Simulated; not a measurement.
**WS2: shifting one sublattice**

The task, for WS2: map the energy as every W atom is pushed off its site.

Computed with an electronic-structure code (DFT PBEsol, scalar-relativistic, plane waves, PAW, unless a step's input says otherwise).

## (1) Starting point

Symmetry: R3m, No. 160, trigonal system. The conventional cell has a = 3.158 Å, b = 3.158 Å, c = 18.490 Å, α = 90.00°, β = 90.00°, γ = 120.00°. Around W (site symmetry 3m) lie 6 S at 2.39 to 2.42 Å. S (site symmetry 3m) has 3 W at 2.39 Å in its first shell of neighbours. S (site symmetry 3m) has 3 W at 2.42 Å in its first shell of neighbours.

Coordinates:

```cif
data_structure
_symmetry_space_group_name_H-M 'R3m:H'
_symmetry_Int_Tables_number 160
_cell_length_a 3.1580
_cell_length_b 3.1580
_cell_length_c 18.4900
_cell_angle_alpha 90.000
_cell_angle_beta 90.000
_cell_angle_gamma 120.000
_cell_volume 159.70
loop_
_atom_site_label
_atom_site_type_symbol
_atom_site_symmetry_multiplicity
_atom_site_Wyckoff_symbol
_atom_site_fract_x
_atom_site_fract_y
_atom_site_fract_z
_atom_site_occupancy
W1 W 3 a 0.00000 0.00000 0.00000 1
S1 S 3 a 0.00000 0.00000 0.24970 1
S2 S 3 a 0.33333 0.66667 0.08567 1
```

The cell is taken as given, not relaxed at this level.

## (2) Zero of energy

The reference gives a free energy of -12029.0661 eV, pressure -0.63 GPa, largest force 0.599 eV/Å and gap on the mesh 0.97 eV. It was computed beforehand with the settings of the runs below.

## (3) Setting up shifting one sublattice

Every W atom is moved by x along the Cartesian unit vector (0.000, -0.763, 0.647); the cell and all other atoms stay fixed. Forces below are components along that vector, summed over the moved atoms.

## (4) At x = -0.100 Å

input.yaml reads:

```yaml
crystal:
  lattice:
    - [1.5790003843, 0.9116362969, 6.16333]
    - [-1.5790003843, 0.9116362969, 6.16333]
    - [0.0, -1.8232725938, 6.16333]
  atoms:
    - { symbol: W, position: [0.010444488, 0.010444488, -0.0313836577] }
    - { symbol: S, position: [0.7503, 0.7503, 0.7503] }
    - { symbol: S, position: [0.581, 0.581, 0.581] }
basis:
  ecutwfc: 420
kpoints:
  mp_grid: { grid: [12, 12, 12] }
hamiltonian:
  xc: pbesol
scf:
  occupations: { method: gaussian, width: 0.05 }
output:
  forces: true
  stress: true
  eigenvalues: true
```

Launch:

```bash
> dft run input.yaml --threads 1 --pin off --max-ram 2560MiB --backend cpu --events-out ev --progress --plain --runs-dir out
```

Standard output:

```text
Warning: RAYON_NUM_THREADS=1 ignored (pool sized by the plan → 1); use --threads N
basis.fft_grid_basis auto: the FFT boxes are laid along the combinations [[1, 0, -1], [0, 1, -1], [0, 0, 1]] of the cell's own vectors, 3.158, 3.158 and 6.427 Å long. The dense box has 24×24×45 points. Along the cell's own vectors, as sized, it would have 45×45×45, 3.52 times as many. basis.fft_grid_basis: typed keeps the cell's own vectors: state it where this run's energies or levels are differenced outside the engine with another run's, or held beside a run that keeps those vectors.
Engine: dft, x86_64-unknown-linux-gnu
Pseudopotentials: kind: paw
Pseudopotential: W, paw, valence charge 14, recommended cutoff 420 eV (normal), W.paw
Pseudopotential: S, paw, valence charge 6, recommended cutoff 420 eV (normal), S.paw
Functional definition: PBEsol
  exchange = pbesol_x
  correlation = pbesol_c
Crystal: 3 atoms, lattice volume = 53.232 Å³
Basis set: ecut = 420 eV, 1011 PW (Γ), FFT grids on a1−a3, a2−a3, a3, exchange–correlation on 48×48×90 points (8 copies of the dense FFT grid, shifted against one another)
Bands: 17, of which v1, the nominal top of the filled ones, is band 13 counted from 1 (12 counted from 0)
Symmetry: 2 space group operations
Space group: Cm (ITA 8), of the structure as read, at distance tolerance 3.8e-5 Å
k-points: 476 of 1728 (time reversal used)
Non-local potential: W, projectors of the file, l = 0: 3, l = 1: 2, l = 2: 2, l = 3: 1
Non-local potential: S, projectors of the file, l = 0: 2, l = 1: 2, l = 2: 2
PAW form: soft (Blöchl's): semilocal exchange-correlation on the pseudo side does not see the compensation charge
PAW frozen core: W, regenerated for the run's functional, and the local potential with it (the file was generated under x = pbe(κ = 0.804, μ = 0.2195149727645171), c = pbe(β = 0.06672455060314922))
PAW frozen core: S, regenerated for the run's functional, and the local potential with it (the file was generated under x = pbe(κ = 0.804, μ = 0.2195149727645171), c = pbe(β = 0.06672455060314922))
PAW one-centre angular grid: W, 590 points (default); XC on 64 Gauss nodes
PAW one-centre angular grid: S, 110 points (default); XC on 64 Gauss nodes
Initial density: superposition of atomic densities (neutral atoms: chi_scale 0, normalization atom), corrected by the library's trained network
Initial wavefunctions: pseudopotential atomic-orbital guess
Functional: x = pbesol(κ = 0.804, μ = 0.12345679012345678), c = pbesol(β = 0.046)
SCF iter   1: F=—  HF=-12028.980351 eV  |F-HF|=—  |Δ(HF+E_count)|=         —  Δρ=8.26e-3  dr2=5.69e-2  ethr=1.77e-3  ⟨swp⟩=5.9  Hψ=46635  notcnv=0
preconditioner: auto → none  [insulator: Δε(μ)=0.892 eV  Ē_g=8.778 eV  σ=0.050 eV  W_gap=1.00  n_scr=16 (ndim 8)  ℏωp=21.6 eV  f_vac=0.015  D(μ)=0.00/eV (n_scr^D=0)  ε∞_Penn≈7.1]
SCF iter   2: F=—  HF=-12028.998778 eV  |F-HF|=—  |Δ(HF+E_count)|=   1.84e-2  Δρ=9.30e-3  dr2=1.59e-1  ethr=2.19e-4  ⟨swp⟩=3.4  Hψ=19009  notcnv=0  recentre
SCF iter   3: F=—  HF=-12028.973531 eV  |F-HF|=—  |Δ(HF+E_count)|=   2.52e-2  Δρ=3.64e-3  dr2=6.03e-3  ethr=2.19e-4  ⟨swp⟩=3.0  Hψ=14206  notcnv=0
SCF iter   4: F=—  HF=-12028.974507 eV  |F-HF|=—  |Δ(HF+E_count)|=   9.76e-4  Δρ=1.04e-3  dr2=1.84e-4  ethr=2.32e-5  ⟨swp⟩=2.1  Hψ=12436  notcnv=0
SCF iter   5: F=—  HF=-12028.974750 eV  |F-HF|=—  |Δ(HF+E_count)|=   2.43e-4  Δρ=2.20e-4  dr2=1.11e-5  ethr=7.06e-7  ⟨swp⟩=2.0  Hψ=11539  notcnv=0
SCF iter   6: F=—  HF=-12028.974755 eV  |F-HF|=—  |Δ(HF+E_count)|=   5.03e-6  Δρ=8.98e-5  dr2=1.65e-5  ethr=4.27e-8  ⟨swp⟩=2.0  Hψ=12215  notcnv=0
SCF iter   7: F=-12028.974752 eV  HF=-12028.974752 eV  |F-HF|=6.50e-8  |Δ(HF+E_count)|=   3.01e-6  Δρ=1.56e-5  dr2=5.70e-8  ethr=3.85e-10  ⟨swp⟩=5.9  Hψ=46284  notcnv=0
SCF 1 converged in 7 iterations: F = -12028.974752 eV  dr2 = 5.70e-8
SCF converged after 7 iterations
Free energy (F): -12028.974752 eV
Harris-Foulkes:  -12028.974752 eV  (|F-HF|=6.50e-8)
Internal energy: -12028.974752 eV  (E = F + TS)
E sigma→0 (E₀):  -12028.974752 eV
Fermi energy:    12.104582 eV
--- Per-component energies (eV) ---
  E_band       = -189.060802
  E_kinetic    = 666.830703
  E_local      = -1760.695815  (includes V_loc(G=0)·N_el)
  E_nonlocal   = 60.404380
  E_hartree    = 698.422753
  E_xc         = -458.718064
  E_vxc        = -415.019507  (∫ρ·V_xc dr)
  E_paw        = -9604.532989  (= ΣΔE_a)
  E_vpaw       = -137.425036  (= ΣTr[D̂ρ^β])
  E_aug_tail   = -0.000061  (compensation charges beyond the density's cutoff)
  E_ewald      = -1631.031349
  E_core_change = 0.345691  (= ΣΔE_core)
  E_smearing   = -0.000000  (= −TS)
  E_closure    = 0.000000  (closes the sum)
  Σ components = -12028.974752   (vs F -12028.974752, Δ=0.00e0)
--- Forces (eV/Å), atoms counted from 1 ---
  atom   1  W      0.00000000    -1.61481075     1.51153032
  atom   2  S      0.00000000     0.72815891    -0.72361088
  atom   3  S      0.00000000     0.88666512    -0.78788257
  max |Σ_I F_I| component: 3.69e-5 eV/Å
--- Stress (GPa, compression-positive) ---
        1.230977      -0.000000      -0.000000
       -0.000000      -2.219853      -0.520957
       -0.000000      -0.520957       0.858678
  P = ⅓ Tr σ = -0.0434 GPa (-0.434 kbar)
--- Band table (eV; the first three rows and the last of 476) ---
  k-point 0: bands = ["-62.8866", "-27.1988", "-27.0200", "-26.9980", "-4.0239", "-1.9993", "3.9507", "7.9937", "8.1407", "9.0412", "9.7154", "10.0213", "10.5208", "13.4373", "13.9175", "14.2825", "14.3252"]
  k-point 1: bands = ["-62.8854", "-27.1944", "-27.0258", "-27.0229", "-3.9065", "-1.9601", "4.0942", "7.6993", "8.2356", "8.9045", "9.1732", "10.1445", "10.6033", "13.4488", "13.8481", "13.9296", "14.4826"]
  k-point 2: bands = ["-62.8819", "-27.1824", "-27.0902", "-27.0416", "-3.5720", "-1.8475", "4.4827", "7.0198", "8.3036", "8.3204", "8.7586", "10.0353", "10.5266", "13.1598", "13.6812", "13.8659", "14.8607"]
  k-point 475: bands = ["-62.8866", "-27.1989", "-27.0200", "-26.9980", "-3.7997", "-2.4334", "4.9974", "7.7599", "7.9799", "8.1235", "9.0761", "9.7946", "11.6614", "13.4889", "13.7632", "14.1733", "14.4508"]
```

Run time: 87 s. Hardware: 1 thread of Intel Xeon at 2.50GHz (Skylake/Cascade Lake), shared host; peak memory 0.71 GiB.

## (5) Point x = 0.075 Å

Edit input.yaml of step 4 so:

```diff
@@ -6,3 +6,3 @@
   atoms:
-    - { symbol: W, position: [0.010444488, 0.010444488, -0.0313836577] }
+    - { symbol: W, position: [-0.007833366, -0.007833366, 0.0235377432] }
     - { symbol: S, position: [0.7503, 0.7503, 0.7503] }
@@ -21 +21,5 @@
   eigenvalues: true
+  write_density: true
+  write_potential: true
+  elf: true
+  volumetric_format: npy
```

Launch:

```bash
> dft run input.yaml --threads 1 --pin off --max-ram 2560MiB --backend cpu --events-out ev --progress --plain --runs-dir out
```

Standard output:

```text
Warning: RAYON_NUM_THREADS=1 ignored (pool sized by the plan → 1); use --threads N
basis.fft_grid_basis auto: the FFT boxes are laid along the combinations [[1, -1, 0], [0, 1, 0], [0, -1, 1]] of the cell's own vectors, 3.158, 6.427 and 3.158 Å long. The dense box has 24×45×24 points. Along the cell's own vectors, as sized, it would have 45×45×45, 3.52 times as many. Of the 2 symmetry operations that the crystal satisfies within crystal.symmetry.tolerance (time reversal apart; of a slab, those that keep its plane) the dense box along the cell's own vectors carries 2, and the one as laid loses 1 of those. basis.fft_grid_basis: typed keeps the cell's own vectors: state it where this run's energies or levels are differenced outside the engine with another run's, or held beside a run that keeps those vectors. Those combinations have planes normal to reciprocal vector 3, as the cell's own vectors have. Each planar average written beside output.write_density, output.write_potential has a row for each plane of the box: 24. The volumetric files lie along those combinations, not along the cell's own vectors: a cube or XSF file states them, and fields.json those of NumPy files.
Engine: dft, x86_64-unknown-linux-gnu
Pseudopotentials: kind: paw
Pseudopotential: W, paw, valence charge 14, recommended cutoff 420 eV (normal), W.paw
Pseudopotential: S, paw, valence charge 6, recommended cutoff 420 eV (normal), S.paw
Functional definition: PBEsol
  exchange = pbesol_x
  correlation = pbesol_c
Crystal: 3 atoms, lattice volume = 53.232 Å³
Basis set: ecut = 420 eV, 1011 PW (Γ), FFT grids on a1−a2, a2, −a2+a3, exchange–correlation on 48×90×48 points (8 copies of the dense FFT grid, shifted against one another)
Bands: 17, of which v1, the nominal top of the filled ones, is band 13 counted from 1 (12 counted from 0)
Symmetry: 2 space group operations
Space group: Cm (ITA 8), of the structure as read, at distance tolerance 3.8e-5 Å
k-points: 476 of 1728 (time reversal used)
Non-local potential: W, projectors of the file, l = 0: 3, l = 1: 2, l = 2: 2, l = 3: 1
Non-local potential: S, projectors of the file, l = 0: 2, l = 1: 2, l = 2: 2
PAW form: soft (Blöchl's): semilocal exchange-correlation on the pseudo side does not see the compensation charge
PAW frozen core: W, regenerated for the run's functional, and the local potential with it (the file was generated under x = pbe(κ = 0.804, μ = 0.2195149727645171), c = pbe(β = 0.06672455060314922))
PAW frozen core: S, regenerated for the run's functional, and the local potential with it (the file was generated under x = pbe(κ = 0.804, μ = 0.2195149727645171), c = pbe(β = 0.06672455060314922))
PAW one-centre angular grid: W, 590 points (default); XC on 64 Gauss nodes
PAW one-centre angular grid: S, 110 points (default); XC on 64 Gauss nodes
Initial density: superposition of atomic densities (neutral atoms: chi_scale 0, normalization atom), corrected by the library's trained network
Initial wavefunctions: pseudopotential atomic-orbital guess
Functional: x = pbesol(κ = 0.804, μ = 0.12345679012345678), c = pbesol(β = 0.046)
SCF iter   1: F=—  HF=-12028.968917 eV  |F-HF|=—  |Δ(HF+E_count)|=         —  Δρ=8.33e-3  dr2=5.91e-2  ethr=1.77e-3  ⟨swp⟩=5.9  Hψ=46552  notcnv=0
preconditioner: auto → none  [insulator: Δε(μ)=0.828 eV  Ē_g=8.786 eV  σ=0.050 eV  W_gap=1.00  n_scr=16 (ndim 8)  ℏωp=21.6 eV  f_vac=0.016  D(μ)=0.00/eV (n_scr^D=0)  ε∞_Penn≈7.0]
SCF iter   2: F=—  HF=-12028.988340 eV  |F-HF|=—  |Δ(HF+E_count)|=   1.94e-2  Δρ=9.54e-3  dr2=1.69e-1  ethr=2.27e-4  ⟨swp⟩=3.4  Hψ=18905  notcnv=0  recentre
SCF iter   3: F=—  HF=-12028.961719 eV  |F-HF|=—  |Δ(HF+E_count)|=   2.66e-2  Δρ=3.67e-3  dr2=6.26e-3  ethr=2.27e-4  ⟨swp⟩=3.0  Hψ=14215  notcnv=0
SCF iter   4: F=—  HF=-12028.962664 eV  |F-HF|=—  |Δ(HF+E_count)|=   9.45e-4  Δρ=1.05e-3  dr2=2.30e-4  ethr=2.41e-5  ⟨swp⟩=2.2  Hψ=12261  notcnv=0
SCF iter   5: F=—  HF=-12028.962911 eV  |F-HF|=—  |Δ(HF+E_count)|=   2.47e-4  Δρ=3.40e-4  dr2=1.11e-4  ethr=8.84e-7  ⟨swp⟩=2.0  Hψ=11683  notcnv=0
SCF iter   6: F=—  HF=-12028.962904 eV  |F-HF|=—  |Δ(HF+E_count)|=   6.82e-6  Δρ=1.42e-4  dr2=6.16e-6  ethr=4.26e-7  ⟨swp⟩=2.0  Hψ=10677  notcnv=0
SCF iter   7: F=—  HF=-12028.962899 eV  |F-HF|=—  |Δ(HF+E_count)|=   5.45e-6  Δρ=2.69e-5  dr2=1.60e-7  ethr=2.37e-8  ⟨swp⟩=2.0  Hψ=12038  notcnv=0
SCF iter   8: F=-12028.962899 eV  HF=-12028.962899 eV  |F-HF|=1.49e-8  |Δ(HF+E_count)|=   2.53e-7  Δρ=5.58e-6  dr2=7.78e-9  ethr=3.85e-10  ⟨swp⟩=10.7  Hψ=63357  notcnv=0
SCF 1 converged in 8 iterations: F = -12028.962899 eV  dr2 = 7.78e-9
SCF converged after 8 iterations
Free energy (F): -12028.962899 eV
Harris-Foulkes:  -12028.962899 eV  (|F-HF|=1.49e-8)
Internal energy: -12028.962899 eV  (E = F + TS)
E sigma→0 (E₀):  -12028.962899 eV
Fermi energy:    12.095251 eV
--- Per-component energies (eV) ---
  E_band       = -189.112428
  E_kinetic    = 666.869523
  E_local      = -1761.053853  (includes V_loc(G=0)·N_el)
  E_nonlocal   = 60.409443
  E_hartree    = 698.560257
  E_xc         = -458.722822
  E_vxc        = -415.025682  (∫ρ·V_xc dr)
  E_paw        = -9604.539607  (= ΣΔE_a)
  E_vpaw       = -137.432628  (= ΣTr[D̂ρ^β])
  E_aug_tail   = -0.000063  (compensation charges beyond the density's cutoff)
  E_ewald      = -1630.831468
  E_core_change = 0.345691  (= ΣΔE_core)
  E_smearing   = -0.000000  (= −TS)
  E_closure    = 0.000000  (closes the sum)
  Σ components = -12028.962899   (vs F -12028.962899, Δ=0.00e0)
--- Forces (eV/Å), atoms counted from 1 ---
  atom   1  W      0.00000000     1.26156706    -2.18054620
  atom   2  S      0.00000000    -0.73114722     1.14389479
  atom   3  S      0.00000000    -0.53042001     1.03667578
  max |Σ_I F_I| component: 2.44e-5 eV/Å
--- Stress (GPa, compression-positive) ---
       -1.616563      -0.000000      -0.000000
       -0.000000       0.958652      -0.677244
       -0.000000      -0.677244       0.735399
  P = ⅓ Tr σ = 0.0258 GPa (0.258 kbar)
--- Band table (eV; the first three rows and the last of 476) ---
  k-point 0: bands = ["-62.8871", "-27.1988", "-27.0185", "-27.0034", "-4.0288", "-1.9983", "3.9494", "7.9666", "8.0600", "9.1676", "9.6726", "9.8823", "10.6529", "13.4739", "13.7945", "14.3705", "14.3856"]
  k-point 1: bands = ["-62.8858", "-27.1942", "-27.0440", "-27.0092", "-3.9065", "-1.9667", "4.1000", "7.7508", "8.0773", "8.7603", "9.4639", "9.9945", "10.6977", "13.5013", "13.6724", "14.2243", "14.3270"]
  k-point 2: bands = ["-62.8823", "-27.1817", "-27.1131", "-27.0253", "-3.5572", "-1.8761", "4.5102", "7.0466", "8.0298", "8.3378", "9.0525", "9.9417", "10.5287", "13.0170", "13.8030", "14.2608", "14.4989"]
  k-point 475: bands = ["-62.8871", "-27.1989", "-27.0185", "-27.0034", "-3.8067", "-2.4298", "4.9916", "7.7545", "7.9537", "8.0541", "9.2040", "9.7014", "11.6845", "13.5851", "13.7759", "14.2177", "14.3666"]
```

Run time: 2.1 min. Hardware: 1 thread of Intel Xeon at 2.50GHz (Skylake/Cascade Lake), shared host; peak memory 0.7 GiB.

Axes a, b and c in the maps are those of this run's conventional cell (a, b, c = 5.470, 3.158, 6.427 Å).

Density in a lattice plane of the grid's cell (edges 5.47 and 6.43 Å, at 0.000 of the third edge), which holds W and S.

Ten even steps from ' ' (-0.01 e/Å³) to '@' (5.16 e/Å³):
```
@@@@**::..                        ::##@@
##++::............                ::==##
::......::::::....                ....::
  ....::::....::..                      
    ..::..  ......                      
    ..::........                        
    ....::::....                        
      ......                            
                                        
                                        
                                        
                ......                  
              ..::::::..                
            ..::....::....              
          ..::..    ....                
        ....::......::..                
..............::......                  
++++==::............                ..::
@@@@%%==..                        ..--##
##@@@@==..                        ::##@@
```
Columns run along the first of these edges and rows up along the second, over one cell in 20 and 20 even steps from the bottom left corner. Atoms in the plane (fractional): W at (0.01, 0.99), S at (0.25, 0.75), S at (0.42, 0.26).

ELF in the same plane.

Values, 12 rows by 10 columns:
```
0.64 0.48 0.46 0.57 0.54 0.40 0.33 0.29 0.18 0.67
0.30 0.62 0.76 0.52 0.77 0.41 0.11 0.14 0.15 0.26
0.41 0.85 0.17 0.13 0.76 0.24 0.05 0.11 0.20 0.21
0.45 0.88 0.83 0.86 0.70 0.06 0.03 0.07 0.09 0.08
0.34 0.86 0.93 0.80 0.21 0.02 0.02 0.03 0.02 0.02
0.04 0.21 0.27 0.06 0.13 0.39 0.18 0.03 0.01 0.01
0.03 0.02 0.04 0.46 0.89 0.93 0.79 0.18 0.02 0.03
0.09 0.06 0.29 0.84 0.79 0.83 0.81 0.18 0.03 0.07
0.19 0.19 0.63 0.79 0.00 0.49 0.71 0.11 0.06 0.14
0.20 0.24 0.59 0.81 0.53 0.78 0.48 0.11 0.12 0.15
0.70 0.67 0.30 0.54 0.53 0.48 0.33 0.28 0.19 0.29
0.00 0.66 0.21 0.18 0.19 0.32 0.48 0.51 0.27 0.72
```
Columns run along the first of these edges and rows up along the second, over one cell in 10 and 12 even steps from the bottom left corner. Atoms in the plane (fractional): W at (0.01, 0.99), S at (0.25, 0.75), S at (0.42, 0.26).

Both are smooth fields of the valence electrons: close to the nuclei they are not physical.

Maxima of ELF outside the ion cores: 0.94 beside S, off the lines to its neighbours, 1.0 Å from S; 0.87 on the S–W line, 0.8 Å from S; 0.53 between the atoms, 1.8 Å from W.

[end of part 1 of 2]
